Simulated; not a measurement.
**BiAs: from a guess to a relaxed structure**

Where does this trial cell of BiAs go when cell and atoms are let free?

Computed with an electronic-structure code (DFT PBE, scalar-relativistic, plane waves, PAW, unless a step's input says otherwise).

**1. The structure to begin with**

The structure is cubic, space group Pm-3m (No. 221). The conventional cell has a = 3.608 Å, b = 3.608 Å, c = 3.608 Å, α = 90.00°, β = 90.00°, γ = 90.00°. Around Bi (site symmetry m-3m) lie 8 As at 3.12 Å. As (site symmetry m-3m) has 8 Bi at 3.12 Å as nearest neighbours.

Coordinates:

```xyz
2
Lattice="3.6076 0.0000 0.0000 0.0000 3.6076 0.0000 0.0000 0.0000 3.6076" Properties=species:S:1:pos:R:3 pbc="T T T"
Bi    1.8038    1.8038    1.8038
As    0.0000    0.0000    0.0000
```

The cell is invented: species swapped into a database cell of AlFe (Pm-3m, No. 221), with As on the Al sites and Bi on the Fe sites. The dimensions are guesses.

**2. The guess as it stands, on a coarse mesh**

Contents of input.yaml:

```yaml
crystal:
  lattice:
    - [3.60763025, 0.0, 0.0]
    - [0.0, 3.60763025, 0.0]
    - [0.0, 0.0, 3.60763025]
  atoms:
    - { symbol: Bi, position: [0.5, 0.5, 0.5] }
    - { symbol: As, position: [0.0, 0.0, 0.0] }
basis:
  ecutwfc: 420
kpoints:
  mp_grid: { grid: [6, 6, 6] }
hamiltonian:
  xc: pbe
scf:
  occupations: { method: gaussian, width: 0.1 }
  lower_state_search: "off"
output:
  forces: true
  stress: true
  eigenvalues: true
```

Started as:

```bash
> dft run input.yaml --threads 1 --pin off --max-ram 2048MiB --backend cpu --events-out ev --progress --plain --runs-dir out
```

What it wrote (excerpt; [...] marks lines left out):

```text
[...]
SCF converged after 6 iterations
Free energy (F): -17252.106127 eV
[...]
E sigma→0 (E₀):  -17252.101691 eV
Entropy (-TS):   -0.008872 eV (-4.436 meV/atom)
Fermi energy:    13.038747 eV
[...]
--- Forces (eV/Å), atoms counted from 1 ---
  atom   1  Bi     0.00000000    -0.00000000    -0.00000000
  atom   2  As    -0.00000000    -0.00000000     0.00000000
[...]
--- Stress (GPa, compression-positive) ---
        5.812378       0.000000       0.000000
        0.000000       5.812378       0.000000
        0.000000       0.000000       5.812378
  P = ⅓ Tr σ = 5.8124 GPa (58.124 kbar)
--- Band table (eV; the first three rows and the last of 20) ---
  k-point 0: bands = ["-22.6346", "-22.6346", "-22.6332", "-22.6332", "-22.6332", "-10.1844", "-10.1844", "-10.0627", "-10.0627", "-10.0627", "-1.4686", "5.7347", "10.9769", "10.9769", "10.9769", "16.8058", "16.8058", "19.1239", "19.1239"]
[...]
```

Wall time 1.2 s (1 thread of Intel Xeon 6975P-C (Granite Rapids), shared host); peak memory 0.36 GiB.

The probe gives pressure 5.8 GPa, largest force 0.00 eV/Å, gap on this mesh none (metal). A cheap, loose relaxation comes first.

**3. A loose first relaxation**

Edit input.yaml of step 2 so:

```diff
@@ -21 +21,6 @@
   eigenvalues: true
+relax:
+  adjacent_minimum: "off"
+  f_tol: 0.04
+  max_steps: 70
+  cell: { stress_tol: 0.4 }
```

Started as:

```bash
> dft run input.yaml --threads 1 --pin off --max-ram 2048MiB --backend cpu --events-out ev --progress --plain --runs-dir out
```

What it wrote:

```text
Warning: RAYON_NUM_THREADS=1 ignored (pool sized by the plan → 1); use --threads N
Engine: dft, x86_64-unknown-linux-gnu
Pseudopotentials: kind: paw
Pseudopotential: Bi, paw, valence charge 15, recommended cutoff 420 eV (normal), Bi.paw
Pseudopotential: As, paw, valence charge 15, recommended cutoff 420 eV (normal), As.paw
Functional definition: PBE
  parameter kappa = 0.804
  parameter beta = 0.06672455060314922
  exchange = pbe_x(kappa = kappa, mu = beta*pi^2/3)
  correlation = pbe_c(beta = beta)
Crystal: 2 atoms, lattice volume = 46.953 Å³
Basis set: ecut = 420 eV, 925 PW (Γ), exchange–correlation on 50×50×50 points (8 copies of the dense FFT grid, shifted against one another)
Bands: 19, of which v1, the nominal top of the filled ones, is band 15 counted from 1 (14 counted from 0)
Symmetry: 48 space group operations
Space group: Pm-3m (ITA 221), of the structure as read, at distance tolerance 3.6e-5 Å
k-points: 20 of 216
Non-local potential: Bi, projectors of the file, l = 0: 2, l = 1: 2, l = 2: 2, l = 3: 2
Non-local potential: As, projectors of the file, l = 0: 2, l = 1: 2, l = 2: 3, l = 3: 1
PAW form: soft (Blöchl's): semilocal exchange-correlation on the pseudo side does not see the compensation charge
PAW one-centre angular grid: Bi, 590 points (default); XC on 64 Gauss nodes
PAW one-centre angular grid: As, 590 points (default); XC on 64 Gauss nodes
Initial density: superposition of atomic densities (neutral atoms: chi_scale 0, normalization atom), corrected by the library's trained network
Initial wavefunctions: pseudopotential atomic-orbital guess
Functional: x = pbe(κ = 0.804, μ = 0.2195149727645171), c = pbe(β = 0.06672455060314922)
SCF iter   1: F=—  HF=-17252.107234 eV  |F-HF|=—  |Δ(HF+E_count)|=         —  Δρ=1.42e-3  dr2=1.46e-3  ethr=1.77e-3  ⟨swp⟩=5.8  Hψ=1724  notcnv=0
preconditioner: auto → Resta (q_TF=auto, 2.532 Å⁻¹)  ε∞=2.7  [insulator: Δε(μ)=0.111 eV  Ē_g=18.392 eV  σ=0.100 eV  W_gap=0.57  n_scr=18 (ndim 8)  ℏωp=24.2 eV  f_vac=0.000  D(μ)=1.72/eV (n_scr^D=18)  ε∞_Penn≈2.7]
SCF iter   2: F=—  HF=-17252.106004 eV  |F-HF|=—  |Δ(HF+E_count)|=   1.23e-3  Δρ=7.13e-4  dr2=1.46e-4  ethr=4.85e-6  ⟨swp⟩=2.0  Hψ=723  notcnv=0
SCF iter   3: F=—  HF=-17252.106066 eV  |F-HF|=—  |Δ(HF+E_count)|=   6.17e-5  Δρ=2.66e-4  dr2=1.92e-5  ethr=4.87e-7  ⟨swp⟩=2.2  Hψ=463  notcnv=0
SCF iter   4: F=—  HF=-17252.106127 eV  |F-HF|=—  |Δ(HF+E_count)|=   6.06e-5  Δρ=3.90e-5  dr2=5.08e-7  ethr=6.41e-8  ⟨swp⟩=2.0  Hψ=478  notcnv=0
iter 5 did not close the SCF: its close was put off for the readings that it lacked (scf_convergence_deferred on its scf_iter line)
SCF iter   5: F=-17252.106127 eV  HF=-17252.106127 eV  |F-HF|=5.90e-9  |Δ(HF+E_count)|=   2.01e-7  Δρ=4.70e-6  dr2=6.00e-9  ethr=1.69e-9  ⟨swp⟩=3.0  Hψ=687  notcnv=0
SCF iter   6: F=-17252.106127 eV  HF=-17252.106127 eV  |F-HF|=1.47e-9  |Δ(HF+E_count)|=  7.86e-10  Δρ=2.03e-6  dr2=1.27e-9  ethr=2.00e-11  ⟨swp⟩=2.5  Hψ=1444  notcnv=0
SCF 1 converged in 6 iterations: F = -17252.106127 eV  dr2 = 1.27e-9
relax step   1: F+E_penalty+E_count = -17252.10612677 eV  Δ(F+E_penalty+E_count) = +0.000e0 eV  max|allowed force component| = 2.002e-29 eV/Å  Δτ_max = 0.0000 Å  P = +5.812 GPa  Ω = 46.953 Å³  (6 SCF iters, dr2 threshold 1.00e-7 eV, accepted)
Crystal: 2 atoms, lattice volume = 53.378 Å³
Basis set: ecut = 420 eV, 1021 PW (Γ), exchange–correlation on 50×50×50 points (8 copies of the dense FFT grid, shifted against one another)
Initial density: handed on by an earlier stage of this run
Initial wavefunctions: those handed on with the density
iter 1 solved again at ethr=1.63e-5 eV; its pass at ethr=3.10e-3 eV (dr2=4.88e-3 eV) is discarded
SCF iter   1: F=—  HF=-17252.134574 eV  |F-HF|=—  |Δ(HF+E_count)|=         —  Δρ=2.42e-3  dr2=5.25e-3  ethr=1.63e-5  ⟨swp⟩=1.9  Hψ=2727  notcnv=0
preconditioner: auto → Kerker (q_TF=auto, 2.478 Å⁻¹)  [metal: Δε(μ)=0.049 eV  Ē_g=9.116 eV  σ=0.100 eV  W_gap=0.27  n_scr=18 (ndim 8)  ℏωp=16.1 eV  f_vac=0.000  D(μ)=1.87/eV (n_scr^D=18)]
SCF iter   2: F=—  HF=-17252.134019 eV  |F-HF|=—  |Δ(HF+E_count)|=   5.56e-4  Δρ=1.51e-3  dr2=1.76e-3  ethr=1.63e-5  ⟨swp⟩=1.3  Hψ=454  notcnv=0
SCF iter   3: F=—  HF=-17252.134026 eV  |F-HF|=—  |Δ(HF+E_count)|=   7.02e-6  Δρ=4.71e-4  dr2=1.64e-4  ethr=5.87e-6  ⟨swp⟩=2.0  Hψ=505  notcnv=0
SCF iter   4: F=—  HF=-17252.133918 eV  |F-HF|=—  |Δ(HF+E_count)|=   1.08e-4  Δρ=2.30e-4  dr2=2.18e-5  ethr=5.48e-7  ⟨swp⟩=2.0  Hψ=680  notcnv=0
SCF iter   5: F=—  HF=-17252.133918 eV  |F-HF|=—  |Δ(HF+E_count)|=   1.41e-7  Δρ=6.67e-5  dr2=2.27e-6  ethr=7.27e-8  ⟨swp⟩=2.0  Hψ=683  notcnv=0
SCF iter   6: F=-17252.133917 eV  HF=-17252.133917 eV  |F-HF|=3.66e-8  |Δ(HF+E_count)|=   1.14e-6  Δρ=1.28e-5  dr2=6.55e-8  ethr=6.67e-10  ⟨swp⟩=4.8  Hψ=1991  notcnv=0
SCF 2 converged in 6 iterations: F = -17252.133917 eV  dr2 = 6.55e-8
relax step   2: F+E_penalty+E_count = -17252.13391668 eV  Δ(F+E_penalty+E_count) = -2.779e-2 eV  max|allowed force component| = 1.685e-29 eV/Å  Δτ_max = 0.0000 Å  P = -3.305 GPa  Ω = 53.378 Å³  energy of the carried Pulay correction = -1.378e-3 eV  (6 SCF iters, dr2 threshold 2.00e-7 eV, accepted)
Crystal: 2 atoms, lattice volume = 50.856 Å³
iter 1 solved again at ethr=1.76e-6 eV; its pass at ethr=3.10e-3 eV (dr2=5.27e-4 eV) is discarded
SCF iter   1: F=—  HF=-17252.165105 eV  |F-HF|=—  |Δ(HF+E_count)|=         —  Δρ=8.26e-4  dr2=5.19e-4  ethr=1.76e-6  ⟨swp⟩=1.9  Hψ=2564  notcnv=0
preconditioner: auto → Kerker (q_TF=auto, 2.499 Å⁻¹)  [metal: Δε(μ)=0.066 eV  Ē_g=18.042 eV  σ=0.100 eV  W_gap=0.36  n_scr=18 (ndim 8)  ℏωp=23.3 eV  f_vac=0.000  D(μ)=1.92/eV (n_scr^D=18)]
SCF iter   2: F=—  HF=-17252.165046 eV  |F-HF|=—  |Δ(HF+E_count)|=   5.87e-5  Δρ=5.23e-4  dr2=1.84e-4  ethr=1.73e-6  ⟨swp⟩=1.1  Hψ=393  notcnv=0
SCF iter   3: F=—  HF=-17252.165079 eV  |F-HF|=—  |Δ(HF+E_count)|=   3.30e-5  Δρ=1.64e-4  dr2=1.85e-5  ethr=6.13e-7  ⟨swp⟩=2.0  Hψ=490  notcnv=0
SCF iter   4: F=—  HF=-17252.165070 eV  |F-HF|=—  |Δ(HF+E_count)|=   8.63e-6  Δρ=7.24e-5  dr2=1.83e-6  ethr=6.16e-8  ⟨swp⟩=2.0  Hψ=677  notcnv=0
SCF iter   5: F=-17252.165071 eV  HF=-17252.165071 eV  |F-HF|=8.23e-8  |Δ(HF+E_count)|=   9.89e-7  Δρ=1.48e-5  dr2=8.88e-8  ethr=6.67e-10  ⟨swp⟩=3.9  Hψ=1807  notcnv=0
SCF 3 converged in 5 iterations: F = -17252.165071 eV  dr2 = 8.88e-8
relax step   3: F+E_penalty+E_count = -17252.16507138 eV  Δ(F+E_penalty+E_count) = -3.115e-2 eV  max|allowed force component| = 6.377e-30 eV/Å  Δτ_max = 0.0000 Å  P = -0.458 GPa  Ω = 50.856 Å³  energy of the carried Pulay correction = -8.583e-4 eV  (5 SCF iters, dr2 threshold 2.00e-7 eV, accepted)
Crystal: 2 atoms, lattice volume = 50.522 Å³
iter 1 solved again at ethr=6.98e-8 eV; its pass at ethr=3.10e-3 eV (dr2=2.09e-5 eV) is discarded
SCF iter   1: F=—  HF=-17252.165624 eV  |F-HF|=—  |Δ(HF+E_count)|=         —  Δρ=1.31e-4  dr2=1.29e-5  ethr=6.98e-8  ⟨swp⟩=3.1  Hψ=2306  notcnv=0
preconditioner: auto → Kerker (q_TF=auto, 2.501 Å⁻¹)  [metal: Δε(μ)=0.070 eV  Ē_g=18.068 eV  σ=0.100 eV  W_gap=0.38  n_scr=18 (ndim 8)  ℏωp=23.4 eV  f_vac=0.000  D(μ)=1.89/eV (n_scr^D=18)]
SCF iter   2: F=—  HF=-17252.165643 eV  |F-HF|=—  |Δ(HF+E_count)|=   1.95e-5  Δρ=8.23e-5  dr2=4.68e-6  ethr=4.30e-8  ⟨swp⟩=1.0  Hψ=380  notcnv=0
SCF iter   3: F=—  HF=-17252.165643 eV  |F-HF|=—  |Δ(HF+E_count)|=   1.08e-7  Δρ=2.08e-5  dr2=2.48e-7  ethr=1.56e-8  ⟨swp⟩=2.0  Hψ=509  notcnv=0
SCF iter   4: F=-17252.165643 eV  HF=-17252.165643 eV  |F-HF|=1.73e-8  |Δ(HF+E_count)|=   1.17e-7  Δρ=1.18e-5  dr2=5.03e-8  ethr=6.67e-10  ⟨swp⟩=6.2  Hψ=1862  notcnv=0
SCF 4 converged in 4 iterations: F = -17252.165643 eV  dr2 = 5.03e-8
relax step   4: F+E_penalty+E_count = -17252.16564315 eV  Δ(F+E_penalty+E_count) = -5.718e-4 eV  max|allowed force component| = 5.055e-29 eV/Å  Δτ_max = 0.0000 Å  P = -0.019 GPa  Ω = 50.522 Å³  energy of the carried Pulay correction = -7.874e-4 eV  (4 SCF iters, dr2 threshold 2.00e-7 eV, accepted)
Initial wavefunctions: pseudopotential atomic-orbital guess (no wavefunctions were taken with the density)
iter 1 solved again at ethr=7.72e-8 eV; its pass at ethr=3.10e-3 eV (dr2=2.32e-5 eV) is discarded
SCF iter   1: F=—  HF=-17252.165811 eV  |F-HF|=—  |Δ(HF+E_count)|=         —  Δρ=4.59e-4  dr2=2.94e-6  ethr=7.72e-8  ⟨swp⟩=3.6  Hψ=2832  notcnv=0
preconditioner: auto → Kerker (q_TF=auto, 2.501 Å⁻¹)  [metal: Δε(μ)=0.070 eV  Ē_g=18.068 eV  σ=0.100 eV  W_gap=0.38  n_scr=18 (ndim 8)  ℏωp=23.4 eV  f_vac=0.000  D(μ)=1.88/eV (n_scr^D=18)]
SCF iter   2: F=—  HF=-17252.166265 eV  |F-HF|=—  |Δ(HF+E_count)|=   4.54e-4  Δρ=2.34e-4  dr2=8.39e-7  ethr=9.79e-9  ⟨swp⟩=2.0  Hψ=480  notcnv=0
SCF iter   3: F=—  HF=-17252.166419 eV  |F-HF|=—  |Δ(HF+E_count)|=   1.54e-4  Δρ=3.16e-5  dr2=2.53e-8  ethr=2.80e-9  ⟨swp⟩=2.4  Hψ=643  notcnv=0
SCF iter   4: F=—  HF=-17252.166422 eV  |F-HF|=—  |Δ(HF+E_count)|=   2.71e-6  Δρ=3.37e-6  dr2=3.35e-9  ethr=8.44e-11  ⟨swp⟩=2.0  Hψ=680  notcnv=0
SCF iter   5: F=-17252.166422 eV  HF=-17252.166422 eV  |F-HF|=1.27e-9  |Δ(HF+E_count)|=   7.89e-9  Δρ=9.97e-7  dr2=2.88e-10  ethr=4.27e-12  ⟨swp⟩=5.6  Hψ=1524  notcnv=0
SCF 5 converged in 5 iterations: F = -17252.166422 eV  dr2 = 2.88e-10
relax step   5: F+E_penalty+E_count = -17252.16642206 eV  Δ(F+E_penalty+E_count) = -7.789e-4 eV  max|allowed force component| = 8.441e-29 eV/Å  Δτ_max = 0.0000 Å  P = -0.021 GPa  Ω = 50.522 Å³  stress off target by 2.06e-2 GPa  SCF on the basis re-selected at this cell (its energy is not comparable with the rows above)  (5 SCF iters)
basis re-selected at this cell: Δ(F+E_penalty+E_count) = -7.789e-4 eV, ΔP = -0.001 GPa vs the last step (what re-selecting the basis moved, of the pressure what is left beyond the Pulay correction that the steps carried, after the strain that the cell walked since its last selection, with what the two solves' SCF thresholds leave and, on support functions, any second-order correction that the steps lacked; it is no measure of the basis error at this ecutwfc). This SCF's stress stands 2.06e-2 GPa from its target on what of the cell is left free (relax.cell.stress_tol is 4.00e-1 GPa) and its largest allowed force component is 8.44e-29 eV/Å (relax.f_tol is 4.00e-2 eV/Å): within both
SCF converged after 5 iterations
Free energy (F): -17252.166422 eV
Harris-Foulkes:  -17252.166422 eV  (|F-HF|=1.27e-9)
Internal energy: -17252.157018 eV  (E = F + TS)
E sigma→0 (E₀):  -17252.161720 eV
Entropy (-TS):   -0.009404 eV (-4.702 meV/atom)
Fermi energy:    11.822675 eV
--- Per-component energies (eV) ---
  E_band       = -291.689558
  E_kinetic    = 403.446956
  E_local      = -2947.143019  (includes V_loc(G=0)·N_el)
  E_nonlocal   = -110.341783
  E_hartree    = 1319.114138
  E_xc         = -230.674863
  E_vxc        = -223.576081  (∫ρ·V_xc dr)
  E_paw        = -12497.090605  (= ΣΔE_a)
  E_vpaw       = -52.302601  (= ΣTr[D̂ρ^β])
  E_aug_tail   = -0.000411  (compensation charges beyond the density's cutoff)
  E_ewald      = -3189.467430
  E_smearing   = -0.009404  (= −TS)
  E_closure    = 0.000000  (closes the sum)
  Σ components = -17252.166422   (vs F -17252.166422, Δ=0.00e0)
--- Forces (eV/Å), atoms counted from 1 ---
  atom   1  Bi     0.00000000    -0.00000000     0.00000000
  atom   2  As    -0.00000000     0.00000000     0.00000000
  max |Σ_I F_I| component: 1.68e-28 eV/Å
--- Stress (GPa, compression-positive) ---
       -0.020570       0.000000       0.000000
        0.000000      -0.020570      -0.000000
        0.000000      -0.000000      -0.020570
  P = ⅓ Tr σ = -0.0206 GPa (-0.206 kbar)
--- Band table (eV; the first three rows and the last of 20) ---
  k-point 0: bands = ["-23.8716", "-23.8716", "-23.8707", "-23.8707", "-23.8707", "-11.3864", "-11.3864", "-11.2921", "-11.2921", "-11.2921", "-2.1397", "4.1874", "9.8998", "9.8998", "9.8998", "15.6669", "15.6669", "17.2825", "17.2825"]
  k-point 1: bands = ["-23.8716", "-23.8709", "-23.8709", "-23.8708", "-23.8706", "-11.3856", "-11.3663", "-11.2986", "-11.2986", "-11.2916", "-1.8498", "3.5855", "9.6592", "10.2153", "10.2153", "15.5388", "15.9116", "16.4624", "16.4624"]
  k-point 2: bands = ["-23.8715", "-23.8712", "-23.8712", "-23.8706", "-23.8692", "-11.3838", "-11.3260", "-11.3116", "-11.3116", "-11.2906", "-0.9975", "2.0876", "9.9592", "11.1170", "11.1170", "13.1565", "14.6889", "14.6889", "16.6278"]
  k-point 19: bands = ["-23.8723", "-23.8723", "-23.8723", "-23.8667", "-23.8667", "-11.3460", "-11.3460", "-11.3460", "-11.2576", "-11.2576", "2.3047", "2.3531", "9.2328", "9.2328", "9.2328", "9.3181", "9.3181", "9.3181", "26.6092"]
--- Relaxed structure (4 steps of the walk, 4 accepted, 1 SCFs on fresh bases) ---
  F+E_penalty+E_count = -17252.16642206 eV   max|allowed force component| = 8.441e-29 eV/Å   (the final SCF, on the basis selected at the relaxed cell)
  cell:  # Å, volume = 50.5217 Å³
    - [3.6968009054123048, -2.0864241064195053e-33, 1.3160521286646111e-33]
    - [-2.0864241064195053e-33, 3.6968009054123048, 0.0]
    - [1.0592614694129797e-33, 2.5679065925163143e-34, 3.6968009054123048]
  atoms:
    - { symbol: Bi, position: [0.5000000000000001, 0.5000000000000001, 0.5000000000000001] }
    - { symbol: As, position: [1.000966949351028e-35, -5.560927496390357e-36, -1.112185499278021e-36] }
```

Run time: 4.6 s. Hardware: 1 thread of Intel Xeon 6975P-C (Granite Rapids), shared host; peak memory 0.37 GiB.

Relaxation path:

```
step  energy from step 1 (eV/cell)  largest force component (eV/Å)  pressure (GPa)  volume (Å³)
   1                        0.0000                          0.0000            5.81        46.95
   2                       -0.0278                          0.0000           -3.30        53.38
   3                       -0.0589                          0.0000           -0.46        50.86
   4                       -0.0595                          0.0000           -0.02        50.52
   5                       -0.0603                          0.0000           -0.02        50.52
```

Step 1 is the start. Step 5 repeats the geometry before it on a plane-wave basis chosen anew for that cell, so its energy need not be comparable with the rows above.

|  | before | after | change |
| --- | --- | --- | --- |
| a (Å) | 3.608 | 3.697 | +2.5 % |
| b (Å) | 3.608 | 3.697 | +2.5 % |
| c (Å) | 3.608 | 3.697 | +2.5 % |
| volume (Å³/atom) | 23.48 | 25.26 | +7.6 % |
| shortest distance (Å) | 3.124 | 3.202 | +2.5 % |
| space group (0.01 Å) | Pm-3m | Pm-3m | same |

Forces and stress were held to the start's 48 operations: a distortion of lower symmetry was not tested.

(Part 1 of 2 ends here.)
